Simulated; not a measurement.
**NaF: response to strain**

Aim: deform NaF (equal xx and yy strain of -1 %) and compute stress, forces and field gradients with LAPW, PAW and all-electron datasets made for the crystal.

Program: an electronic-structure code. Level of theory: DFT LDA, scalar-relativistic. These are calculated values, not measurements.

## 1. The starting structure

It takes space group Fm-3m (No. 225, cubic). Conventional cell: a = 4.647 Å, b = 4.647 Å, c = 4.647 Å, α = 90.00°, β = 90.00°, γ = 90.00°. Na (site symmetry m-3m) has 6 F at 2.32 Å as nearest neighbours. Around F (site symmetry m-3m) lie 6 Na at 2.32 Å.

Structure file:

```cif
data_structure
_symmetry_space_group_name_H-M 'Fm-3m'
_symmetry_Int_Tables_number 225
_cell_length_a 4.6466
_cell_length_b 4.6466
_cell_length_c 4.6466
_cell_angle_alpha 90.000
_cell_angle_beta 90.000
_cell_angle_gamma 90.000
_cell_volume 100.32
loop_
_atom_site_label
_atom_site_type_symbol
_atom_site_symmetry_multiplicity
_atom_site_Wyckoff_symbol
_atom_site_fract_x
_atom_site_fract_y
_atom_site_fract_z
_atom_site_occupancy
Na1 Na 4 a 0.00000 0.00000 0.00000 1
F1 F 4 b 0.50000 0.00000 0.00000 1
```

The file gives the conventional cell by its symmetry; the runs use the cell typed in the input.

Atoms are numbered in the order of the input: Na1, F2.

## 2. The deformed structure

Space group Fm-3m before, I4/mmm after.

## 3. All-electron LAPW

Contents of input.yaml:

```yaml
crystal:
  lattice:
    - [0.0, 2.300067, 2.3233]
    - [2.300067, 0.0, 2.3233]
    - [2.300067, 2.300067, 0.0]
  atoms:
    - { symbol: Na, position: [0.0, 0.0, 0.0] }
    - { symbol: F, position: [0.5, 0.5, 0.5] }
kpoints:
  mp_grid: { grid: [10, 10, 10] }
  band_path:
    path:
      - [0.0, 0.0, 0.0]
      - [0.0, 0.5, 0.5]
      - [0.25, 0.75, 0.5]
      - [0.0, 0.5, 0.0]
      - [0.0, 0.0, 0.0]
      - [0.5, 0.5, 0.0]
      - [0.3725125, 0.6274875, 0.0]
      - [-0.3725125, 0.3725125, 0.0]
      - [0.0, 0.0, 0.0]
    npoints: 5
scf:
  occupations: { method: fermi_dirac, width: 0.02 }
hamiltonian:
  xc: lda
  pseudopotentials: { kind: all_electron, lapw: { basis_error: 0.0005 } }
output:
  forces: true
  stress: true
  eigenvalues: true
```

Launch:

```console
dft run input.yaml --threads 1 --pin off --max-ram 3072MiB --backend cpu --events-out ev --progress --plain --runs-dir out
```

Output (excerpt; [...] marks lines left out):

```text
LAPW: plane waves up to 8.704 Å⁻¹, error target 5.0e-4 eV per atom; small_component_spin mean_spin; F in spheres of 1.146 Å, 7 of its electrons in bands, Dirac shells []; Na in spheres of 1.154 Å, 9 of its electrons in bands, Dirac shells []
[...]
Pseudopotentials: kind: all_electron
Pseudopotential: Na, LAPW, valence charge 9, Koelling and Harmon's equation, gaussian nucleus
Pseudopotential: F, LAPW, valence charge 7, Koelling and Harmon's equation, gaussian nucleus
Functional definition: SPW92
[...]
Crystal: 2 atoms, lattice volume = 24.582 Å³
Basis set: ecut = 288.63871061867366 eV, 283 PW (Γ), exchange–correlation at level 2
Bands: 12, of which v1, the nominal top of the filled ones, is band 8 counted from 1 (7 counted from 0)
Symmetry: 16 space group operations
Space group: I4/mmm (ITA 139), of the structure as read, at distance tolerance 2.9e-5 Å
k-points: 102 of 1000
[...]
SCF iter   1: F=—  HF=-7108.100254 eV  |F-HF|=—  |Δ(HF+E_count)|=         —  Δρ=4.97e-2  dr2=7.60e-1  ethr=4.75e-3  ⟨swp⟩=2.0  Hψ=7860  notcnv=0
[...]
SCF iter   8: F=-7107.257267 eV  HF=-7107.257267 eV  |F-HF|=2.21e-8  |Δ(HF+E_count)|=   2.61e-7  Δρ=6.05e-6  dr2=1.15e-8  ethr=2.52e-9  ⟨swp⟩=2.0  Hψ=3264  notcnv=0
[...]
NSCF: frozen V_eff on 41 k-points
SCF converged after 8 iterations
Free energy (F): -7107.257267 eV
[...]
E sigma→0 (E₀):  -7107.257267 eV
Fermi energy:    3.492885 eV
[...]
--- Forces (eV/Å), atoms counted from 1 ---
  atom   1  Na     0.00000000    -0.00000000    -0.00000000
  atom   2  F      0.00000000     0.00000000     0.00000000
[...]
--- Stress (GPa, compression-positive) ---
       -3.549489       0.000000       0.000000
        0.000000      -3.549489      -0.000000
        0.000000      -0.000000      -4.244477
  P = ⅓ Tr σ = -3.7812 GPa (-37.812 kbar)
--- Band table (eV; the first three rows and the last of 102) ---
  k-point 0: bands = ["-45.8354", "-18.3332", "-18.2873", "-18.2853", "-18.2853", "0.4559", "0.4559", "0.4564", "6.4843", "19.0394", "19.1141", "19.1141"]
[...]
```

Run time: 10 s. Hardware: 1 thread of Intel Xeon Platinum 8488C (Sapphire Rapids), shared host; peak memory 0.38 GiB.

This run gives: pressure -3.78 GPa; gap 6.03 eV, direct at Γ.

## 4. PAW on the default files

Contents of input.yaml:

```yaml
crystal:
  lattice:
    - [0.0, 2.300067, 2.3233]
    - [2.300067, 0.0, 2.3233]
    - [2.300067, 2.300067, 0.0]
  atoms:
    - { symbol: Na, position: [0.0, 0.0, 0.0] }
    - { symbol: F, position: [0.5, 0.5, 0.5] }
kpoints:
  mp_grid: { grid: [10, 10, 10] }
scf:
  occupations: { method: fermi_dirac, width: 0.02 }
hamiltonian:
  xc: lda
  pseudopotentials: { kind: paw }
output:
  forces: true
  stress: true
  eigenvalues: true
  efg: { contact_densities: true }
```

Launch:

```console
dft run input.yaml --threads 1 --pin off --max-ram 3072MiB --backend cpu --events-out ev --progress --plain --runs-dir out
```

Output (excerpt; [...] marks lines left out):

```text
[...]
Pseudopotentials: kind: paw
Pseudopotential: Na, paw, valence charge 9, recommended cutoff 420 eV (normal)
Pseudopotential: F, paw, valence charge 7, recommended cutoff 420 eV (normal)
[... 1 set-up line as earlier in the session ...]
[...]
Crystal: 2 atoms, lattice volume = 24.582 Å³
Basis set: ecut = 420 eV, 531 PW (Γ)
Bands: 12, of which v1, the nominal top of the filled ones, is band 8 counted from 1 (7 counted from 0)
[... 2 set-up lines as earlier in the session ...]
k-points: 102 of 1000
[...]
SCF iter   1: F=—  HF=-2263.092481 eV  |F-HF|=—  |Δ(HF+E_count)|=         —  Δρ=1.91e-2  dr2=6.24e-2  ethr=1.77e-3  ⟨swp⟩=5.9  Hψ=6800  notcnv=0
[...]
SCF iter   6: F=-2263.069361 eV  HF=-2263.069361 eV  |F-HF|=3.59e-9  |Δ(HF+E_count)|=   6.25e-8  Δρ=4.94e-6  dr2=3.93e-9  ethr=6.25e-10  ⟨swp⟩=5.0  Hψ=5147  notcnv=0
[...]
Fermi energy:    3.705976 eV
[...]
--- Forces (eV/Å), atoms counted from 1 ---
  atom   1  Na    -0.00000000     0.00000000     0.00000000
  atom   2  F      0.00000000     0.00000000     0.00000000
[...]
--- Stress (GPa, compression-positive) ---
       -3.581699       0.000000       0.000000
        0.000000      -3.581699       0.000000
        0.000000       0.000000      -4.273997
  P = ⅓ Tr σ = -3.8125 GPa (-38.125 kbar)
--- PAW observables at the nuclei: V_zz in 10²¹ V/m², potentials from the cell's mean, atoms counted from 1 ---
  atom   1  Na V_zz =    +0.139547   η = 0.0000   by run symmetry: allowed
            electrostatic potential = -976.059335 V   contact ρ = 5836.625452 e/Å³
  atom   2  F  V_zz =    +0.076263   η = 0.0000   by run symmetry: allowed
            electrostatic potential = -734.768622 V   contact ρ = 3083.878932 e/Å³
--- Band table (eV; the first three rows and the last of 102) ---
  k-point 0: bands = ["-45.6243", "-18.1244", "-18.0822", "-18.0801", "-18.0801", "0.6621", "0.6621", "0.6628", "6.7035", "19.2552", "19.3298", "19.3298"]
[...]
```

Run time: 1.8 s. Hardware: 1 thread of Intel Xeon Platinum 8488C (Sapphire Rapids), shared host; peak memory 0.36 GiB.

In short: pressure -3.81 GPa; gap on the k mesh 6.04 eV; Vzz Na1 0.14 (η = 0.00), F2 0.08 (η = 0.00) (10²¹ V/m²).

## 5. Datasets made for this crystal

input.yaml, as its differences from that of step 4:

```diff
@@ -14,3 +14,3 @@
   xc: lda
-  pseudopotentials: { kind: paw }
+  pseudopotentials: { kind: all_electron, datasets: crystal }
 output:
```

Launch:

```console
dft run input.yaml --threads 1 --pin off --max-ram 3072MiB --backend cpu --events-out ev --progress --plain --runs-dir out
```

Output (excerpt; [...] marks lines left out):

```text
[...]
[... 1 set-up line as earlier in the session ...]
Pseudopotential: Na, paw, valence charge 9, recommended cutoff 300 eV (normal), Koelling and Harmon's equation, gaussian nucleus
Pseudopotential: F, paw, valence charge 7, recommended cutoff 300 eV (normal), Koelling and Harmon's equation, gaussian nucleus
[... 1 set-up line as earlier in the session ...]
[...]
Crystal: 2 atoms, lattice volume = 24.582 Å³
Basis set: ecut = 300 eV, 283 PW (Γ)
Bands: 12, of which v1, the nominal top of the filled ones, is band 8 counted from 1 (7 counted from 0)
[... 2 set-up lines as earlier in the session ...]
k-points: 102 of 1000
[...]
SCF iter   1: F=—  HF=-7108.034431 eV  |F-HF|=—  |Δ(HF+E_count)|=         —  Δρ=9.32e-2  dr2=2.29e0  ethr=1.44e-2  ⟨swp⟩=2.7  Hψ=6663  notcnv=0
[...]
--- Forces (eV/Å), atoms counted from 1 ---
  atom   1  Na    -0.00000000     0.00000000    -0.00000000
  atom   2  F      0.00000000     0.00000000     0.00000000
[...]
--- Stress (GPa, compression-positive) ---
       -3.548417       0.000000       0.000000
        0.000000      -3.548417       0.000000
        0.000000       0.000000      -4.243784
  P = ⅓ Tr σ = -3.7802 GPa (-37.802 kbar)
--- PAW observables at the nuclei: V_zz in 10²¹ V/m², potentials from the cell's mean, atoms counted from 1 ---
  atom   1  Na V_zz =    +0.136085   η = 0.0000   by run symmetry: allowed
            electrostatic potential = -974.055220 V   contact ρ = 5839.411579 e/Å³
  atom   2  F  V_zz =    +0.076277   η = 0.0000   by run symmetry: allowed
            electrostatic potential = -732.735509 V   contact ρ = 3084.872945 e/Å³
--- Band table (eV; the first three rows and the last of 102) ---
  k-point 0: bands = ["-45.8353", "-18.3331", "-18.2871", "-18.2852", "-18.2852", "0.4560", "0.4560", "0.4565", "6.4843", "19.0394"]
[...]
```

Wall time 7.3 s (1 thread of Intel Xeon Platinum 8488C (Sapphire Rapids), shared host); peak memory 0.44 GiB.

This run gives: pressure -3.78 GPa; gap on the k mesh 6.03 eV; Vzz Na1 0.14 (η = 0.00), F2 0.08 (η = 0.00) (10²¹ V/m²).

## 6. Side by side

Stress (GPa, compression positive):

| method | xx | yy | zz | yz | xz | xy |
| --- | --- | --- | --- | --- | --- | --- |
| LAPW | -3.55 | -3.55 | -4.24 | 0.00 | 0.00 | 0.00 |
| PAW | -3.58 | -3.58 | -4.27 | 0.00 | 0.00 | 0.00 |
| crystal datasets | -3.55 | -3.55 | -4.24 | 0.00 | 0.00 | 0.00 |

| method | pressure (GPa) | gap on the k mesh (eV) | Vzz Na1 (10²¹ V/m²) | Vzz F2 (10²¹ V/m²) | SCF cycles, all passes |
| --- | --- | --- | --- | --- | --- |
| LAPW | -3.78 | 6.03 | – | – | 8 |
| PAW | -3.81 | 6.04 | 0.14 | 0.08 | 6 |
| crystal datasets | -3.78 | 6.03 | 0.14 | 0.08 | 10 |

## 7. What came out

```
                                 quantity                                              value
                                 pressure  LAPW -3.78, PAW -3.81, crystal datasets -3.78 GPa
largest shear or deviatoric stress (LAPW)                                           0.46 GPa
```

The largest part of the stress beyond the pressure is 0.46 GPa in size, in the zz component; the atoms are carried along and not relaxed. No run of the undeformed cell stands beside it, so the pressure holds what the given cell had before the change. PAW: stress within 0.03 GPa of LAPW. Crystal datasets: stress within 0.01 GPa of LAPW.
